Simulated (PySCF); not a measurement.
# Selenium: the same states on changed settings

One table from this session's results is given with a row withheld; the runs are named, their logs left out.

Program: PySCF 2.14.0. Level of theory: unrestricted determinants in a Gaussian basis, no spin-orbit coupling in the energies. These are calculated values, not measurements, unless marked.

## The atom as given

| Quantity | Value |
| --- | --- |
| Element | selenium (Z = 34) |
| Basis | jorge-DZP-DKH (8s6p2d1f, 43 functions) |
| Hamiltonian | scalar relativity by spin-free X2C-1e |
| State 1 | Se⁺: [Ar] 3d10 4s2 4p3, high-spin 4S determinant |
| State 2 | Se²⁺: [Ar] 3d10 4s2 4p2, high-spin 3P determinant |
| Methods | UHF, B3LYP, M06-L, MP2, CCSD(T) |
| Core shells frozen in the correlated runs | valence: [Ar] 3d10 (for Se⁺) |

Outer shells as boxes (Hund's rule):

Se+ [Ar] 3d10 4s2 4p3
```
[Ar] core
3d [↑↓][↑↓][↑↓][↑↓][↑↓]
4s [↑↓]
4p [↑ ][↑ ][↑ ]
```

Se2+ [Ar] 3d10 4s2 4p2
```
[Ar] core
3d [↑↓][↑↓][↑↓][↑↓][↑↓]
4s [↑↓]
4p [↑ ][↑ ][  ]
```

The sound run (jorge-DZP-DKH, scalar relativity by spin-free X2C-1e, symmetry-adapted start, fine grid, valence correlation) gave:

| species | method | energy (hartree) |
| --- | --- | --- |
| Se⁺ | UHF | -2427.62254 |
| Se⁺ | B3LYP | -2429.36472 |
| Se⁺ | M06-L | -2429.22570 |
| Se⁺ | MP2 (valence) | -2427.64960 |
| Se⁺ | CCSD(T) (valence) | -2427.65543 |
| Se²⁺ | UHF | -2426.85370 |
| Se²⁺ | B3LYP | -2428.58189 |
| Se²⁺ | M06-L | -2428.44949 |
| Se²⁺ | MP2 (valence) | -2426.88091 |
| Se²⁺ | CCSD(T) (valence) | -2426.88988 |

One driver process ran all states and methods and kept the integrals in memory. Each run is shown as a PySCF script that sums up its settings (the driver passes frozen orbitals as a list and adds second-order terms of double hybrids); the logs are those of the runs themselves.

The first run:

The driver's launch:

```bash
$ OMP_NUM_THREADS=1 python atomrun2.py TASK.json OUT
```

File input.py:

```python
from pyscf import gto, scf, dft, mp, cc
import basis_set_exchange as bse
mol = gto.M(atom="Se 0 0 0", charge=1, spin=3, symmetry="D2h",
            basis=gto.basis.parse(bse.get_basis("jorge-DZP-DKH", elements=["Se"], fmt="nwchem", header=False)),
            nucmod="G")
mf = scf.UHF(mol).sfx2c1e()
mf.irrep_nelec = {'Ag': (6, 6), 'B1g': (1, 1), 'B2g': (1, 1), 'B3g': (1, 1), 'B1u': (3, 2), 'B2u': (3, 2), 'B3u': (3, 2)}
mf.init_guess = "1e"
mf.max_cycle = 50
mf.kernel()
```

Steps of the session up to this table: Changed run, Se⁺, method by method; Changed run, Se²⁺, method by method.

One table of the session follows, with a row left open; its other results are not shown here.

Ionisation energy of Se⁺:

```
 method  sound run (eV)
    UHF          20.921
  B3LYP          21.302
  M06-L          21.122
    MP2          20.917
SCS-MP2          20.851
   CCSD               ?
CCSD(T)          20.832
```

Estimate the missing values for CCSD.

**Answer.** sound run (eV): 20.831. In the column «sound run (eV)» it is the lowest.

Time and hardware: 20 of the runs behind this (PySCF) took 0.02 to 1.3 s of wall time each (median 0.33 s), on one thread of Intel Xeon Platinum 8259CL. The hosts were shared, so the times are rough. Work shared with other runs, such as the integrals, isn't counted.
